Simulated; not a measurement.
# TiO2 (Baddeleyite): field gradients as cell or settings change, part 2 of 4

Aim: follow the field gradients at the nuclei of TiO2 (Baddeleyite) through further changes. The cell is a structure deposited in the COD. Its positions were relaxed in an earlier run. Planned: z stretched by +2 %, ions relaxed; z stretched by +3 %, ions relaxed; functional LDA at the relaxed positions; functional PBEsol at the relaxed positions.

DFT, PBE, plane-wave PAW, default files, scalar-relativistic, frozen cores, as far as a step names no other. Earlier steps stand in the parts before.

## 3. Z stretched by +3 %, ions relaxed

File input.yaml:

```yaml
crystal:
  lattice:
    - [4.589, 0.0, 0.0]
    - [0.0, 4.849, 0.0]
    - [-0.7081993865, 0.0, 4.8232327272]
  atoms:
    - { symbol: Ti, position: [0.2789943995, 0.0465515612, 0.211222956] }
    - { symbol: Ti, position: [0.7210056005, 0.5465515612, 0.288777044] }
    - { symbol: Ti, position: [0.7210056005, 0.9534484388, 0.788777044] }
    - { symbol: Ti, position: [0.2789943995, 0.4534484388, 0.711222956] }
    - { symbol: O, position: [0.0855917885, 0.3732413161, 0.3028118077] }
    - { symbol: O, position: [0.9144082115, 0.8732413161, 0.1971881923] }
    - { symbol: O, position: [0.9144082115, 0.6267586839, 0.6971881923] }
    - { symbol: O, position: [0.0855917885, 0.1267586839, 0.8028118077] }
    - { symbol: O, position: [0.4338385078, 0.7639177051, 0.4895583137] }
    - { symbol: O, position: [0.5661614922, 0.2639177051, 0.0104416863] }
    - { symbol: O, position: [0.5661614922, 0.2360822949, 0.5104416863] }
    - { symbol: O, position: [0.4338385078, 0.7360822949, 0.9895583137] }
kpoints:
  mp_grid: { grid: [7, 6, 7] }
scf:
  occupations: { method: fermi_dirac, width: 0.02 }
hamiltonian:
  xc: pbe
  pseudopotentials: { kind: paw, frozen_core: stored }
output:
  forces: true
  stress: true
  populations: true
  efg: { quadrupole_moments_barn: { Ti: 0.247, O: -0.02558 } }
relax:
  f_tol: 0.02
  max_steps: 60
```

Run with:

```
> dft run input.yaml --threads 4 --pin off --max-ram 8192MiB --backend cpu --events-out ev --progress --plain --runs-dir out
```

The log of the run:

```text
Warning: output.stress: scf.convergence.dr2_threshold = 1e-7 eV (the SCF's general default) is looser than the 1.2e-9 eV advised for a printed stress (1e-10 eV for each atom of the cell: 12). What an SCF threshold leaves in a stress goes as its square root, and in the free energy as the threshold itself, and one threshold admits the most on a small cell: of the crystals measured, under no hybrid functional and no lock of the moments, on runs that ended without the residual-converged pass, on stresses that held no estimate of that error, the worst erred by over 100 MPa in a component at 1e-7 eV an atom and by under 5 at 1e-10. Every solve of this run answers to scf.convergence.dr2_threshold, and the tensor of one is reported: a single SCF on the reported geometry and on this run's grids (its basis.xc_grid and basis.ecutrho_ratio typed), with scf.convergence.dr2_threshold at 1.2e-9 eV or tighter, prints it and tightens no other solve. Else set scf.convergence.dr2_threshold to 1.2e-9 eV or tighter. The threshold is an SCF's pass mark: one that does not reach it within its budget of iterations ends unconverged, or closes short of it on a stop that the run arms, and scf.convergence.dr2_threshold's page says what that costs each kind of run
Warning: RAYON_NUM_THREADS=4 ignored (pool sized by the plan → 4); use --threads N
Engine: dft, x86_64-unknown-linux-gnu
Pseudopotentials: kind: paw
Pseudopotential: Ti, paw, valence charge 12, recommended cutoff 420 eV (normal), Ti.paw
Pseudopotential: O, paw, valence charge 6, recommended cutoff 420 eV (normal), O.paw
Functional definition: PBE
  parameter kappa = 0.804
  parameter beta = 0.06672455060314922
  exchange = pbe_x(kappa = kappa, mu = beta*pi^2/3)
  correlation = pbe_c(beta = beta)
Crystal: 12 atoms, lattice volume = 107.327 Å³
Basis set: ecut = 420 eV, 2099 PW (Γ), exchange–correlation on 64×72×72 points (8 copies of the dense FFT grid, shifted against one another)
Bands: 60, of which v1, the nominal top of the filled ones, is band 48 counted from 1 (47 counted from 0)
Symmetry: 4 space group operations
Space group: P21/c (ITA 14), of the structure as read, at distance tolerance 4.8e-5 Å
k-points: 100 of 294
Non-local potential: Ti, projectors of the file, l = 0: 3, l = 1: 2, l = 2: 3, l = 3: 1
Non-local potential: O, projectors of the file, l = 0: 2, l = 1: 2, l = 2: 1
PAW form: soft (Blöchl's): semilocal exchange-correlation on the pseudo side does not see the compensation charge
PAW one-centre angular grid: Ti, 590 points (default); XC on 64 Gauss nodes
PAW one-centre angular grid: O, 110 points (default); XC on 64 Gauss nodes
Initial density: superposition of atomic densities (neutral atoms: chi_scale 0, normalization atom), corrected by the library's trained network
Initial wavefunctions: pseudopotential atomic-orbital guess
Functional: x = pbe(κ = 0.804, μ = 0.2195149727645171), c = pbe(β = 0.06672455060314922)
SCF iter   1: F=—  HF=-14553.430361 eV  |F-HF|=—  |Δ(HF+E_count)|=         —  Δρ=7.39e-3  dr2=3.97e-2  ethr=1.77e-3  ⟨swp⟩=5.5  Hψ=22562  notcnv=0  defer=1
preconditioner: auto → Resta (q_TF=auto, 2.678 Å⁻¹)  ε∞=4.8  [insulator: Δε(μ)=2.298 eV  Ē_g=17.307 eV  σ=0.020 eV  W_gap=1.00  n_scr=30 (ndim 8)  ℏωp=33.6 eV  f_vac=0.000  D(μ)=0.00/eV (n_scr^D=0)  ε∞_Penn≈4.8]
SCF iter   2: F=—  HF=-14553.429040 eV  |F-HF|=—  |Δ(HF+E_count)|=   1.32e-3  Δρ=3.15e-3  dr2=5.03e-3  ethr=4.14e-5  ⟨swp⟩=2.0  Hψ=7496  notcnv=0  defer=604
SCF iter   3: F=—  HF=-14553.430661 eV  |F-HF|=—  |Δ(HF+E_count)|=   1.62e-3  Δρ=7.73e-4  dr2=3.00e-4  ethr=5.24e-6  ⟨swp⟩=2.0  Hψ=8375  notcnv=0  defer=604
SCF iter   4: F=—  HF=-14553.430836 eV  |F-HF|=—  |Δ(HF+E_count)|=   1.75e-4  Δρ=1.02e-4  dr2=1.26e-5  ethr=3.12e-7  ⟨swp⟩=2.3  Hψ=9218  notcnv=0  defer=604
iter 5 did not close the SCF: its close was put off for the readings that it lacked (scf_convergence_deferred on its scf_iter line)
SCF iter   5: F=-14553.430838 eV  HF=-14553.430839 eV  |F-HF|=1.15e-6  |Δ(HF+E_count)|=   3.14e-6  Δρ=4.94e-5  dr2=1.95e-6  ethr=1.31e-8  ⟨swp⟩=2.6  Hψ=9281  notcnv=0  defer=604
SCF iter   6: F=-14553.430839 eV  HF=-14553.430839 eV  |F-HF|=3.34e-8  |Δ(HF+E_count)|=   2.38e-7  Δρ=1.04e-5  dr2=1.04e-7  ethr=2.03e-9  ⟨swp⟩=2.0  Hψ=18891  notcnv=0
SCF 1 converged in 6 iterations: F = -14553.430839 eV  dr2 = 1.04e-7
relax step   1: F+E_penalty+E_count = -14553.43083919 eV  Δ(F+E_penalty+E_count) = +0.000e0 eV  max|allowed force component| = 2.250e-1 eV/Å  Δτ_max = 0.0000 Å  (6 SCF iters, dr2 threshold 1.00e-5 eV, accepted)
Initial density: handed on by an earlier stage of this run
Initial wavefunctions: those handed on with the density
iter 1 solved again at ethr=2.68e-6 eV; its pass at ethr=3.10e-3 eV (dr2=2.57e-3 eV) is discarded
SCF iter   1: F=—  HF=-14553.451671 eV  |F-HF|=—  |Δ(HF+E_count)|=         —  Δρ=2.06e-3  dr2=2.85e-3  ethr=2.68e-6  ⟨swp⟩=2.0  Hψ=17436  notcnv=0  defer=600
preconditioner: auto → Resta (q_TF=auto, 2.678 Å⁻¹)  ε∞=4.8  [insulator: Δε(μ)=2.328 eV  Ē_g=17.356 eV  σ=0.020 eV  W_gap=1.00  n_scr=30 (ndim 8)  ℏωp=33.6 eV  f_vac=0.001  D(μ)=0.00/eV (n_scr^D=0)  ε∞_Penn≈4.8]
SCF iter   2: F=—  HF=-14553.451310 eV  |F-HF|=—  |Δ(HF+E_count)|=   3.61e-4  Δρ=1.12e-3  dr2=8.49e-4  ethr=2.68e-6  ⟨swp⟩=2.0  Hψ=8276  notcnv=0  defer=600
SCF iter   3: F=—  HF=-14553.451240 eV  |F-HF|=—  |Δ(HF+E_count)|=   7.01e-5  Δρ=2.30e-4  dr2=4.34e-5  ethr=8.84e-7  ⟨swp⟩=2.0  Hψ=8047  notcnv=0  defer=600
iter 4 did not close the SCF: its close was put off for the readings that it lacked (scf_convergence_deferred on its scf_iter line)
SCF iter   4: F=-14553.451243 eV  HF=-14553.451242 eV  |F-HF|=1.14e-6  |Δ(HF+E_count)|=   2.40e-6  Δρ=5.23e-5  dr2=1.77e-6  ethr=4.52e-8  ⟨swp⟩=2.0  Hψ=7672  notcnv=0  defer=600
iter 5 did not close the SCF: its close was put off for the readings that it lacked (scf_convergence_deferred on its scf_iter line)
SCF iter   5: F=-14553.451244 eV  HF=-14553.451244 eV  |F-HF|=5.52e-8  |Δ(HF+E_count)|=   1.39e-6  Δρ=1.24e-5  dr2=1.20e-7  ethr=1.85e-9  ⟨swp⟩=2.0  Hψ=8249  notcnv=0  defer=600
SCF iter   6: F=-14553.451244 eV  HF=-14553.451244 eV  |F-HF|=1.54e-9  |Δ(HF+E_count)|=   8.91e-8  Δρ=4.04e-6  dr2=1.45e-8  ethr=1.25e-10  ⟨swp⟩=1.3  Hψ=14874  notcnv=0
SCF 2 converged in 6 iterations: F = -14553.451244 eV  dr2 = 1.45e-8
relax step   2: F+E_penalty+E_count = -14553.45124380 eV  Δ(F+E_penalty+E_count) = -2.040e-2 eV  max|allowed force component| = 1.508e-1 eV/Å  Δτ_max = 0.0261 Å  (6 SCF iters, dr2 threshold 3.16e-6 eV, accepted)
SCF iter   1: F=—  HF=-14553.471654 eV  |F-HF|=—  |Δ(HF+E_count)|=         —  Δρ=3.39e-3  dr2=8.13e-3  ethr=8.68e-5  ⟨swp⟩=4.0  Hψ=12942  notcnv=0  defer=620
preconditioner: auto → Resta (q_TF=auto, 2.678 Å⁻¹)  ε∞=4.7  [insulator: Δε(μ)=2.267 eV  Ē_g=17.380 eV  σ=0.020 eV  W_gap=1.00  n_scr=30 (ndim 8)  ℏωp=33.6 eV  f_vac=0.003  D(μ)=0.00/eV (n_scr^D=0)  ε∞_Penn≈4.7]
SCF iter   2: F=—  HF=-14553.470587 eV  |F-HF|=—  |Δ(HF+E_count)|=   1.07e-3  Δρ=1.97e-3  dr2=2.92e-3  ethr=8.47e-6  ⟨swp⟩=1.0  Hψ=6901  notcnv=0  defer=620
SCF iter   3: F=—  HF=-14553.470231 eV  |F-HF|=—  |Δ(HF+E_count)|=   3.55e-4  Δρ=2.90e-4  dr2=4.43e-5  ethr=3.04e-6  ⟨swp⟩=2.0  Hψ=8205  notcnv=0  defer=620
SCF iter   4: F=—  HF=-14553.470262 eV  |F-HF|=—  |Δ(HF+E_count)|=   3.06e-5  Δρ=6.64e-5  dr2=3.81e-6  ethr=4.61e-8  ⟨swp⟩=2.0  Hψ=7826  notcnv=0  defer=620
iter 5 did not close the SCF: its close was put off for the readings that it lacked (scf_convergence_deferred on its scf_iter line)
SCF iter   5: F=-14553.470264 eV  HF=-14553.470264 eV  |F-HF|=1.52e-7  |Δ(HF+E_count)|=   2.28e-6  Δρ=2.16e-5  dr2=4.03e-7  ethr=3.97e-9  ⟨swp⟩=2.0  Hψ=8177  notcnv=0  defer=620
SCF iter   6: F=-14553.470265 eV  HF=-14553.470265 eV  |F-HF|=1.34e-8  |Δ(HF+E_count)|=   2.76e-7  Δρ=9.48e-6  dr2=8.05e-8  ethr=4.20e-10  ⟨swp⟩=2.0  Hψ=19491  notcnv=0
SCF 3 converged in 6 iterations: F = -14553.470265 eV  dr2 = 8.05e-8
relax step   3: F+E_penalty+E_count = -14553.47026453 eV  Δ(F+E_penalty+E_count) = -1.902e-2 eV  max|allowed force component| = 1.349e-1 eV/Å  Δτ_max = 0.0452 Å  (6 SCF iters, dr2 threshold 1.42e-6 eV, accepted)
[... 10 lines left out ...]
relax step   4: F+E_penalty+E_count = -14553.47677673 eV  Δ(F+E_penalty+E_count) = -6.512e-3 eV  max|allowed force component| = 8.019e-2 eV/Å  Δτ_max = 0.0270 Å  (6 SCF iters, dr2 threshold 8.18e-6 eV, accepted)
[... 10 lines left out ...]
relax step   5: F+E_penalty+E_count = -14553.47974829 eV  Δ(F+E_penalty+E_count) = -2.972e-3 eV  max|allowed force component| = 9.796e-3 eV/Å  Δτ_max = 0.0101 Å  (6 SCF iters, dr2 threshold 2.27e-6 eV, accepted)
iter 1 solved again at ethr=5.62e-12 eV; its pass at ethr=3.10e-3 eV (dr2=5.39e-9 eV) is discarded
SCF iter   1: F=—  HF=-14553.479737 eV  |F-HF|=—  |Δ(HF+E_count)|=         —  Δρ=2.56e-6  dr2=5.38e-9  ethr=5.62e-12  ⟨swp⟩=1.0  Hψ=14600  notcnv=0  defer=604
preconditioner: auto → Resta (q_TF=auto, 2.678 Å⁻¹)  ε∞=4.7  [insulator: Δε(μ)=2.175 eV  Ē_g=17.405 eV  σ=0.020 eV  W_gap=1.00  n_scr=30 (ndim 8)  ℏωp=33.6 eV  f_vac=0.006  D(μ)=0.00/eV (n_scr^D=0)  ε∞_Penn≈4.7]
iter 2 did not close the SCF: its close was put off for the readings that it lacked (scf_convergence_deferred on its scf_iter line)
SCF iter   2: F=-14553.479748 eV  HF=-14553.479748 eV  |F-HF|=1.04e-9  |Δ(HF+E_count)|=   1.11e-5  Δρ=1.17e-6  dr2=1.17e-9  ethr=5.61e-12  ⟨swp⟩=2.0  Hψ=10195  notcnv=0  defer=604
iter 3 did not close the SCF: its close was put off for the readings that it lacked (scf_convergence_deferred on its scf_iter line)
SCF iter   3: F=-14553.479748 eV  HF=-14553.479748 eV  |F-HF|=3.09e-10  |Δ(HF+E_count)|=  9.59e-10  Δρ=5.23e-7  dr2=3.40e-10  ethr=1.22e-12  ⟨swp⟩=2.1  Hψ=7623  notcnv=0  defer=604
iter 4 did not close the SCF: its close was put off for the readings that it lacked (scf_convergence_deferred on its scf_iter line)
SCF iter   4: F=-14553.479748 eV  HF=-14553.479748 eV  |F-HF|=1.82e-12  |Δ(HF+E_count)|=  3.60e-10  Δρ=1.74e-7  dr2=3.15e-11  ethr=1.00e-12  ⟨swp⟩=2.0  Hψ=6963  notcnv=0  defer=604
iter 5 did not close the SCF: its close was put off for the readings that it lacked (scf_convergence_deferred on its scf_iter line)
SCF iter   5: F=-14553.479748 eV  HF=-14553.479748 eV  |F-HF|=1.82e-12  |Δ(HF+E_count)|=  1.09e-11  Δρ=1.09e-7  dr2=3.43e-12  ethr=1.00e-12  ⟨swp⟩=1.0  Hψ=5395  notcnv=0  defer=604
SCF iter   6: F=-14553.479748 eV  HF=-14553.479748 eV  |F-HF|=1.82e-12  |Δ(HF+E_count)|=  3.64e-12  Δρ=3.26e-8  dr2=3.52e-13  ethr=1.00e-12  ⟨swp⟩=1.0  Hψ=11795  notcnv=0
SCF 6 converged in 6 iterations: F = -14553.479748 eV  dr2 = 3.52e-13
relax step   6: F+E_penalty+E_count = -14553.47974830 eV  Δ(F+E_penalty+E_count) = -2.028e-9 eV  max|allowed force component| = 9.790e-3 eV/Å  Δτ_max = 0.0000 Å  (6 SCF iters, accepted)
NSCF: frozen V_eff on 100 k-points
the band table was solved once a step of the walk had ended and its energy, with any forces and stress, was formed, with the checks that follow a solve (27396 applications of the Hamiltonian). They found nothing against the state; the energy, forces and stress were not computed again (output.eigenvalues in the input reference)
SCF converged after 6 iterations
Free energy (F): -14553.479748 eV
Harris-Foulkes:  -14553.479748 eV  (|F-HF|=1.82e-12)
Internal energy: -14553.479748 eV  (E = F + TS)
E sigma→0 (E₀):  -14553.479748 eV
Fermi energy:    12.730646 eV
--- Per-component energies (eV) ---
  E_band       = -539.580861
  E_kinetic    = 2517.683117
  E_local      = -5305.997412  (includes V_loc(G=0)·N_el)
  E_nonlocal   = 396.187632
  E_hartree    = 2033.143768
  E_xc         = -992.078843
  E_vxc        = -1257.414473  (∫ρ·V_xc dr)
  E_paw        = -5447.517188  (= ΣΔE_a)
  E_vpaw       = -956.347619  (= ΣTr[D̂ρ^β])
  E_aug_tail   = 0.020352  (compensation charges beyond the density's cutoff)
  E_ewald      = -7754.921174
  E_smearing   = -0.000000  (= −TS)
  E_closure    = -0.000000  (closes the sum)
  Σ components = -14553.479748   (vs F -14553.479748, Δ=0.00e0)
--- Forces (eV/Å), atoms counted from 1 ---
  atom   1  Ti     0.00744799    -0.00412040     0.00978977
  atom   2  Ti    -0.00744799    -0.00412040    -0.00978977
  atom   3  Ti    -0.00744799     0.00412040    -0.00978977
  atom   4  Ti     0.00744799     0.00412040     0.00978977
  atom   5  O     -0.00671690    -0.00159893    -0.00225320
  atom   6  O      0.00671690    -0.00159893     0.00225320
  atom   7  O      0.00671690     0.00159893     0.00225320
  atom   8  O     -0.00671690     0.00159893    -0.00225320
  atom   9  O     -0.00655439    -0.00975831     0.00336093
  atom  10  O      0.00655439    -0.00975831    -0.00336093
  atom  11  O      0.00655439     0.00975831    -0.00336093
  atom  12  O     -0.00655439     0.00975831     0.00336093
  max |Σ_I F_I| component: 6.94e-18 eV/Å
--- Stress (GPa, compression-positive) ---
       23.653124       0.000000       0.069300
        0.000000      21.784529      -0.000000
        0.069300      -0.000000      17.944134
  P = ⅓ Tr σ = 21.1273 GPa (211.273 kbar)
--- PAW observables at the nuclei: V_zz in 10²¹ V/m², potentials from the cell's mean, atoms counted from 1 ---
  atom   1  Ti V_zz =    +3.666642   η = 0.9667   by run symmetry: allowed   C_q = +21.8988 MHz
            electrostatic potential = -2530.054977 V   contact ρ = none
  atom   2  Ti V_zz =    +3.666642   η = 0.9667   by run symmetry: allowed   C_q = +21.8988 MHz
            electrostatic potential = -2530.054977 V   contact ρ = none
  atom   3  Ti V_zz =    +3.666642   η = 0.9667   by run symmetry: allowed   C_q = +21.8988 MHz
            electrostatic potential = -2530.054977 V   contact ρ = none
  atom   4  Ti V_zz =    +3.666642   η = 0.9667   by run symmetry: allowed   C_q = +21.8988 MHz
            electrostatic potential = -2530.054977 V   contact ρ = none
  atom   5  O  V_zz =    -2.664647   η = 0.7945   by run symmetry: allowed   C_q = +1.6481 MHz
            electrostatic potential = -627.606268 V   contact ρ = none
  atom   6  O  V_zz =    -2.664647   η = 0.7945   by run symmetry: allowed   C_q = +1.6481 MHz
            electrostatic potential = -627.606268 V   contact ρ = none
  atom   7  O  V_zz =    -2.664647   η = 0.7945   by run symmetry: allowed   C_q = +1.6481 MHz
            electrostatic potential = -627.606268 V   contact ρ = none
  atom   8  O  V_zz =    -2.664647   η = 0.7945   by run symmetry: allowed   C_q = +1.6481 MHz
            electrostatic potential = -627.606268 V   contact ρ = none
  atom   9  O  V_zz =    -1.441102   η = 0.7752   by run symmetry: allowed   C_q = +0.8914 MHz
            electrostatic potential = -627.248929 V   contact ρ = none
  atom  10  O  V_zz =    -1.441102   η = 0.7752   by run symmetry: allowed   C_q = +0.8914 MHz
            electrostatic potential = -627.248929 V   contact ρ = none
  atom  11  O  V_zz =    -1.441102   η = 0.7752   by run symmetry: allowed   C_q = +0.8914 MHz
            electrostatic potential = -627.248929 V   contact ρ = none
  atom  12  O  V_zz =    -1.441102   η = 0.7752   by run symmetry: allowed   C_q = +0.8914 MHz
            electrostatic potential = -627.248929 V   contact ρ = none
--- Band table (eV; the first three rows and the last of 100) ---
  k-point 0: bands = ["-44.8570", "-44.8068", "-44.8011", "-44.8007", "-21.3844", "-21.3462", "-21.3399", "-21.1801", "-21.1610", "-21.1136", "-21.0791", "-21.0366", "-21.0355", "-21.0339", "-20.9740", "-20.9297", "-7.3989", "-5.5876", "-5.4734", "-5.2082", "-4.9598", "-4.9251", "-4.8981", "-4.8591", "5.4741", "5.6299", "6.2500", "6.3281", "6.4261", "6.5951", "7.3557", "7.7880", "7.8269", "8.0840", "8.2388", "8.7148", "9.0502", "9.3155", "9.3803", "9.4472", "9.6538", "10.1539", "10.3286", "10.3908", "10.6662", "11.3355", "11.4732", "11.6504", "13.9781", "14.3691", "14.6434", "14.7323", "14.9323", "15.5102", "15.6433", "15.6466", "15.8056", "16.3293", "16.4218", "16.4925"]
  k-point 1: bands = ["-44.8544", "-44.8088", "-44.8016", "-44.8008", "-21.3744", "-21.3410", "-21.3246", "-21.2034", "-21.1463", "-21.1265", "-21.0747", "-21.0548", "-21.0275", "-21.0203", "-20.9762", "-20.9474", "-7.3167", "-5.5980", "-5.5630", "-5.2133", "-4.9610", "-4.9385", "-4.8921", "-4.8529", "5.5682", "5.6342", "6.4136", "6.4176", "6.4460", "6.6443", "7.3048", "7.7759", "7.8518", "7.8977", "8.4206", "8.6966", "8.9570", "9.1448", "9.4105", "9.5624", "9.7133", "10.1504", "10.2087", "10.2316", "10.4937", "11.3092", "11.4547", "11.5905", "14.0703", "14.3538", "14.6233", "14.7528", "14.9546", "15.5157", "15.6700", "15.6842", "15.8262", "16.1522", "16.4424", "16.4873"]
  k-point 2: bands = ["-44.8473", "-44.8154", "-44.8019", "-44.8011", "-21.3455", "-21.3268", "-21.2895", "-21.2226", "-21.1880", "-21.1045", "-21.0794", "-21.0612", "-21.0226", "-21.0143", "-20.9879", "-20.9821", "-7.0822", "-5.9108", "-5.4947", "-5.2411", "-4.9640", "-4.9615", "-4.8883", "-4.8491", "5.6797", "5.8099", "6.3681", "6.5661", "6.8750", "6.9846", "7.1531", "7.6439", "7.6701", "8.0654", "8.5680", "8.6260", "8.6359", "9.1452", "9.2902", "9.4195", "9.7827", "10.0066", "10.0077", "10.0945", "10.2871", "11.2736", "11.3194", "11.4765", "14.2384", "14.3763", "14.5694", "14.6771", "15.1063", "15.4934", "15.7076", "15.7601", "15.8670", "15.9673", "16.4966", "16.5167"]
  k-point 99: bands = ["-44.8275", "-44.8275", "-44.8052", "-44.8052", "-21.3445", "-21.3445", "-21.2782", "-21.2782", "-21.1518", "-21.1518", "-21.0606", "-21.0606", "-21.0132", "-21.0132", "-20.9740", "-20.9740", "-6.2241", "-6.2241", "-5.4196", "-5.4196", "-5.2660", "-5.2660", "-4.8328", "-4.8328", "6.1898", "6.1898", "6.5025", "6.5025", "7.0039", "7.0039", "7.1304", "7.1304", "8.1377", "8.1377", "8.4774", "8.4774", "8.9291", "8.9291", "9.5090", "9.5090", "9.9450", "9.9450", "10.1096", "10.1096", "10.4700", "10.4700", "10.6257", "10.6257", "14.5495", "14.5495", "14.7457", "14.7457", "15.2498", "15.2498", "15.4412", "15.4412", "15.6577", "15.6577", "16.5392", "16.5392"]
--- Relaxed structure (6 steps of the walk, 6 accepted, 0 SCFs on fresh bases) ---
  F+E_penalty+E_count = -14553.47974830 eV   max|allowed force component| = 9.790e-3 eV/Å
  atoms:
    - { symbol: Ti, position: [0.2812657108940484, 0.04926098807562116, 0.21173546009616118] }
    - { symbol: Ti, position: [0.7187342891059517, 0.5492609880756212, 0.28826453990383877] }
    - { symbol: Ti, position: [0.7187342891059517, 0.9507390119243789, 0.7882645399038388] }
    - { symbol: Ti, position: [0.28126571089404834, 0.45073901192437893, 0.7117354600961611] }
    - { symbol: O, position: [0.08111938475042776, 0.35954285843000977, 0.31787508965904027] }
    - { symbol: O, position: [0.9188806152495723, 0.85954285843001, 0.18212491034095965] }
    - { symbol: O, position: [0.9188806152495721, 0.6404571415699902, 0.6821249103409595] }
    - { symbol: O, position: [0.0811193847504278, 0.1404571415699902, 0.8178750896590405] }
    - { symbol: O, position: [0.4328407255549959, 0.7636170411767552, 0.48447016528252096] }
    - { symbol: O, position: [0.5671592744450041, 0.26361704117675516, 0.015529834717479167] }
    - { symbol: O, position: [0.5671592744450041, 0.23638295882324487, 0.515529834717479] }
    - { symbol: O, position: [0.432840725554996, 0.7363829588232449, 0.9844701652825208] }
--- Löwdin populations: 12 sites ---
  site symbol       q [e]
     0     Ti     10.7022
     1     Ti     10.7022
     2     Ti     10.7022
     3     Ti     10.7022
     4      O      6.5834
     5      O      6.5834
     6      O      6.5834
     7      O      6.5834
     8      O      6.6361
     9      O      6.6361
    10      O      6.6361
    11      O      6.6361
  spilling = 0.003260 (of n_electrons = 96.000000)
```

Run time: 24 s. Hardware: 4 threads of Intel Xeon 6975P-C (Granite Rapids), shared host; peak memory 0.93 GiB.

Step by step:

| step | energy change (eV) | largest force component (eV/Å) |
| --- | --- | --- |
| 1 | 0.0000 | 0.225 |
| 2 | -0.0204 | 0.151 |
| 3 | -0.0394 | 0.135 |
| 4 | -0.0459 | 0.080 |
| 5 | -0.0489 | 0.010 |
| 6 | -0.0489 | 0.010 |

Largest displacement: 0.103 Å (atom 8 and its like, O); mean 0.048 Å.

State: gap on the mesh 2.18 eV, largest force 0.013 eV/Å, pressure 21.1 GPa.

What changed since step 2 (V_zz in 10²¹ V/m²):

| site | atoms | V_zz, step 2 | V_zz, step 3 | η, step 2 | η, step 3 |
| --- | --- | --- | --- | --- | --- |
| Ti | 1, 2, 3, … | 3.90 | 3.67 | 0.91 | 0.97 |
| O5 | 5, 6, 7, … | -2.76 | -2.66 | 0.79 | 0.79 |
| O9 | 9, 10, 11, … | -1.49 | -1.44 | 0.74 | 0.78 |

The sizes of the gradients above 0.15 moved by 4 % in the median, 6 % at the site that moves most (small gradients counted from 0.15; Ti, 3.90 to 3.67). With rigid cores the core electrons don't respond to the crystal's field.

(Continued in part 3 of 4.)
